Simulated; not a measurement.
# Al2GaSb3: a closer look at a trial structure, part 2 of 2

Aim: for this structure of Al2GaSb3, see whether it has a gap, which orbitals make up the states near it and how charge is shared and get the carriers' masses.

DFT PBE, scalar-relativistic, plane waves, PAW.

### 4 Levels beside the edges

The input, input.yaml:

```yaml
crystal:
  lattice:
    - [4.3857226733, 0.0, 0.0]
    - [-2.1928613367, 3.798147249, 0.0]
    - [0.0, 0.0, 21.6720607632]
  atoms:
    - { symbol: Al, position: [0.6666666667, 0.3333333333, 0.1668619899] }
    - { symbol: Al, position: [0.6666666667, 0.3333333333, 0.8331119559] }
    - { symbol: Al, position: [0.3333333333, 0.6666666667, 1.0000473372] }
    - { symbol: Al, position: [0.3333333333, 0.6666666667, 0.3336131665] }
    - { symbol: Ga, position: [0.6666666667, 0.3333333333, 0.5005278778] }
    - { symbol: Ga, position: [0.3333333333, 0.6666666667, 0.6667592995] }
    - { symbol: Sb, position: [0.6666666667, 0.3333333333, 0.2916326121] }
    - { symbol: Sb, position: [0.6666666667, 0.3333333333, 0.6250101031] }
    - { symbol: Sb, position: [0.6666666667, 0.3333333333, 0.9579786317] }
    - { symbol: Sb, position: [0.3333333333, 0.6666666667, 0.1248179506] }
    - { symbol: Sb, position: [0.3333333333, 0.6666666667, 0.4584978427] }
    - { symbol: Sb, position: [0.3333333333, 0.6666666667, 0.7913411533] }
basis:
  ecutwfc: 420
kpoints:
  mp_grid: { grid: [12, 12, 2] }
hamiltonian:
  xc: pbe
scf:
  occupations: { method: gaussian, width: 0.02 }
output:
  forces: false
  stress: false
  eigenvalues: true
  eigenstates:
    kpoints:
      - [0.0, 0.0, 0.0]
      - [0.013960189, -0.006980094, 0.0]
      - [-0.013960189, 0.006980094, 0.0]
      - [0.0, 0.012089878, 0.0]
      - [0.0, -0.012089878, 0.0]
      - [0.0, 0.0, 0.068984312]
      - [0.0, 0.0, -0.068984312]
      - [0.009871344, 0.003613163, 0.0]
      - [-0.009871344, -0.003613163, 0.0]
      - [0.009871344, -0.004935672, 0.048779275]
      - [-0.009871344, 0.004935672, -0.048779275]
      - [0.0, 0.008548835, 0.048779275]
      - [0.0, -0.008548835, -0.048779275]
      - [0.008059919, 0.002950135, 0.039828111]
      - [-0.008059919, -0.002950135, -0.039828111]
      - [0.0, 0.0, 0.0]
      - [0.013960189, -0.006980094, 0.0]
      - [-0.013960189, 0.006980094, 0.0]
      - [0.0, 0.012089878, 0.0]
      - [0.0, -0.012089878, 0.0]
      - [0.0, 0.0, 0.068984312]
      - [0.0, 0.0, -0.068984312]
      - [0.009871344, 0.003613163, 0.0]
      - [-0.009871344, -0.003613163, 0.0]
      - [0.009871344, -0.004935672, 0.048779275]
      - [-0.009871344, 0.004935672, -0.048779275]
      - [0.0, 0.008548835, 0.048779275]
      - [0.0, -0.008548835, -0.048779275]
      - [0.008059919, 0.002950135, 0.039828111]
      - [-0.008059919, -0.002950135, -0.039828111]
    e_range: [-1.897227, 1.897227]
checkpoint:
  read: start.run
  write: ck
  compress: false
  write_wavefunctions: false
  write_every: 100000
```

On the command line:

```sh
> dft run input.yaml --threads 1 --pin off --max-ram 2560MiB --backend cpu --events-out ev --progress --plain --runs-dir out
```

The program printed:

```text
[... 34 lines left out ...]
SCF 1 converged in 3 iterations: F = -48624.913889 eV  dr2 = 6.37e-9
NSCF: frozen V_eff on 30 k-points
SCF converged after 3 iterations
Free energy (F): -48624.913889 eV
Harris-Foulkes:  -48624.913889 eV  (|F-HF|=1.06e-8)
Internal energy: -48624.913889 eV  (E = F + TS)
E sigma→0 (E₀):  -48624.913889 eV
Fermi energy:    6.563675 eV
--- Per-component energies (eV) ---
  E_band       = -1409.867267
  E_kinetic    = 1559.556861
  E_local      = -19803.318255  (includes V_loc(G=0)·N_el)
  E_nonlocal   = 3070.474502
  E_hartree    = 9193.024232
  E_xc         = -1121.926132
  E_vxc        = -801.850667  (∫ρ·V_xc dr)
  E_paw        = -33308.333029  (= ΣΔE_a)
  E_vpaw       = -3820.777480  (= ΣTr[D̂ρ^β])
  E_aug_tail   = -0.000259  (compensation charges beyond the density's cutoff)
  E_ewald      = -8214.391810
  E_smearing   = -0.000000  (= −TS)
  E_closure    = -0.000000  (closes the sum)
  Σ components = -48624.913889   (vs F -48624.913889, Δ=0.00e0)
--- Band table (eV; the first three rows and the last of 38) ---
  k-point 0: bands = ["-22.2447", "-22.2436", "-22.2436", "-22.2286", "-22.2286", "-22.1911", "-22.1911", "-22.1755", "-22.1661", "-22.1661", "-22.0887", "-22.0749", "-22.0749", "-22.0551", "-22.0551", "-22.0389", "-22.0369", "-22.0355", "-22.0352", "-22.0352", "-22.0336", "-22.0336", "-22.0320", "-22.0320", "-22.0188", "-22.0188", "-22.0170", "-22.0170", "-22.0154", "-22.0154", "-8.5062", "-8.4930", "-8.4870", "-8.4870", "-8.4803", "-8.4803", "-8.4499", "-8.4499", "-8.4437", "-8.4437", "-4.5701", "-4.2418", "-4.2135", "-3.6472", "-3.5586", "-3.1245", "0.6274", "1.6428", "1.7834", "3.7984", "4.0130", "5.2480", "5.2480", "5.4410", "5.4410", "5.5022", "5.5022", "5.9593", "5.9593", "5.9915", "5.9915", "6.1597", "6.3647", "6.3647", "6.7619", "6.8244", "7.3389", "7.5037", "8.0357", "8.1642", "9.0635", "9.0635", "9.3876", "9.3876", "9.4164", "9.4469", "9.4469"]
  k-point 1: bands = ["-22.2447", "-22.2436", "-22.2436", "-22.2286", "-22.2286", "-22.1911", "-22.1911", "-22.1755", "-22.1661", "-22.1661", "-22.0887", "-22.0749", "-22.0749", "-22.0551", "-22.0551", "-22.0389", "-22.0369", "-22.0355", "-22.0352", "-22.0352", "-22.0336", "-22.0336", "-22.0320", "-22.0320", "-22.0188", "-22.0188", "-22.0170", "-22.0170", "-22.0154", "-22.0154", "-8.5062", "-8.4930", "-8.4870", "-8.4870", "-8.4803", "-8.4803", "-8.4499", "-8.4499", "-8.4437", "-8.4437", "-4.5598", "-4.3490", "-3.9731", "-3.9327", "-3.3134", "-3.2297", "0.7755", "1.1163", "2.7029", "2.7395", "5.0185", "5.2767", "5.2767", "5.3395", "5.3395", "5.3513", "5.6937", "5.6937", "5.7225", "5.7225", "6.1467", "6.1467", "6.3273", "6.3273", "6.7782", "7.0990", "7.3772", "7.7163", "7.9536", "8.1533", "9.1353", "9.1353", "9.1869", "9.1869", "9.3813", "9.4848", "9.7627"]
  k-point 2: bands = ["-22.2446", "-22.2436", "-22.2434", "-22.2287", "-22.2285", "-22.1911", "-22.1909", "-22.1753", "-22.1662", "-22.1661", "-22.0886", "-22.0749", "-22.0748", "-22.0551", "-22.0549", "-22.0387", "-22.0368", "-22.0355", "-22.0352", "-22.0351", "-22.0335", "-22.0334", "-22.0320", "-22.0318", "-22.0188", "-22.0187", "-22.0170", "-22.0169", "-22.0154", "-22.0153", "-8.5072", "-8.4934", "-8.4873", "-8.4862", "-8.4798", "-8.4795", "-8.4502", "-8.4499", "-8.4441", "-8.4437", "-4.5116", "-4.1874", "-4.1586", "-3.5952", "-3.5092", "-3.0790", "0.6478", "1.6444", "1.7855", "3.6785", "3.8999", "4.6780", "4.9197", "4.9563", "5.1264", "5.3259", "5.3816", "5.4827", "5.5834", "5.6342", "5.8600", "5.8940", "6.0949", "6.2723", "7.3446", "7.4787", "7.8114", "7.9638", "8.4065", "8.5354", "9.0253", "9.2099", "9.2331", "9.2863", "9.5713", "9.5890", "9.6349"]
  k-point 37: bands = ["-22.2433", "-22.2424", "-22.2423", "-22.2282", "-22.2282", "-22.1898", "-22.1889", "-22.1731", "-22.1666", "-22.1665", "-22.0862", "-22.0758", "-22.0750", "-22.0535", "-22.0530", "-22.0363", "-22.0361", "-22.0346", "-22.0340", "-22.0332", "-22.0322", "-22.0318", "-22.0317", "-22.0305", "-22.0182", "-22.0181", "-22.0164", "-22.0164", "-22.0149", "-22.0147", "-8.5210", "-8.5066", "-8.4846", "-8.4778", "-8.4704", "-8.4698", "-8.4515", "-8.4511", "-8.4468", "-8.4452", "-2.7204", "-2.6812", "-2.6734", "-2.6664", "-2.6443", "-2.5938", "0.1816", "0.2013", "1.0095", "1.0115", "1.1777", "1.1807", "2.6046", "2.6237", "3.0989", "3.1052", "3.7608", "3.8173", "3.9644", "3.9806", "4.0137", "4.0239", "4.8702", "4.8725", "8.0129", "8.0139", "8.3255", "8.5397", "9.5539", "9.5575", "9.8326", "9.8384", "10.2436", "10.2892", "11.4361", "11.4607", "11.4789"]
```

Run time: 3.8 min. Hardware: 1 thread of Intel Xeon at 2.50GHz (Skylake/Cascade Lake), shared host; peak memory 0.97 GiB.

The search puts the valence top at k = (0.000, 0.000, 0.000) and the conduction bottom at (0.000, 0.000, 0.000), 0.40 eV apart.

Effective masses from the curvature, by central differences over 0.02 1/Å, in electron masses along Cartesian directions (n/a: flat, of the wrong sign, or not an extremum):

```csv
carrier,band,x,y,z,[110],[101],[011],[111]
hole,64,0.75,0.75,1.12,0.75,0.90,0.90,0.84
hole,63,0.04,0.04,1.12,0.04,0.08,0.08,0.06
electron,65,0.06,0.06,0.32,0.06,0.10,0.10,0.08
```

Spin-orbit coupling is left out. With atoms this heavy it can split or remix the bands at the edges, so these masses can change.

### 5 Summary of results

What follows sums up all 2 parts.

```
                                     quantity                                         value
                                          gap                   0.40 eV, direct on the path
                            gap over the zone                               0.40 eV, direct
valence top, conduction bottom (fractional k)  (0.000, 0.000, 0.000), (0.000, 0.000, 0.000)
                                  hole masses  0.04 to 1.12 m0 along the directions sampled
                              electron masses  0.06 to 0.32 m0 along the directions sampled
```

What this shows: The gap is 0.40 eV, with the valence top at Γ and the conduction bottom at Γ on the path. Of the projected weight, the top eV of the valence band is Sb 5p (74 %), and the lowest eV of the conduction band Sb 5p (26 %) and Al 3p (19 %). Electron masses come out at 0.06 to 0.32 and hole masses at 0.04 to 1.12 m0. These cover the sampled directions only. These runs have no spin-orbit coupling; with Sb it would split and shift bands.
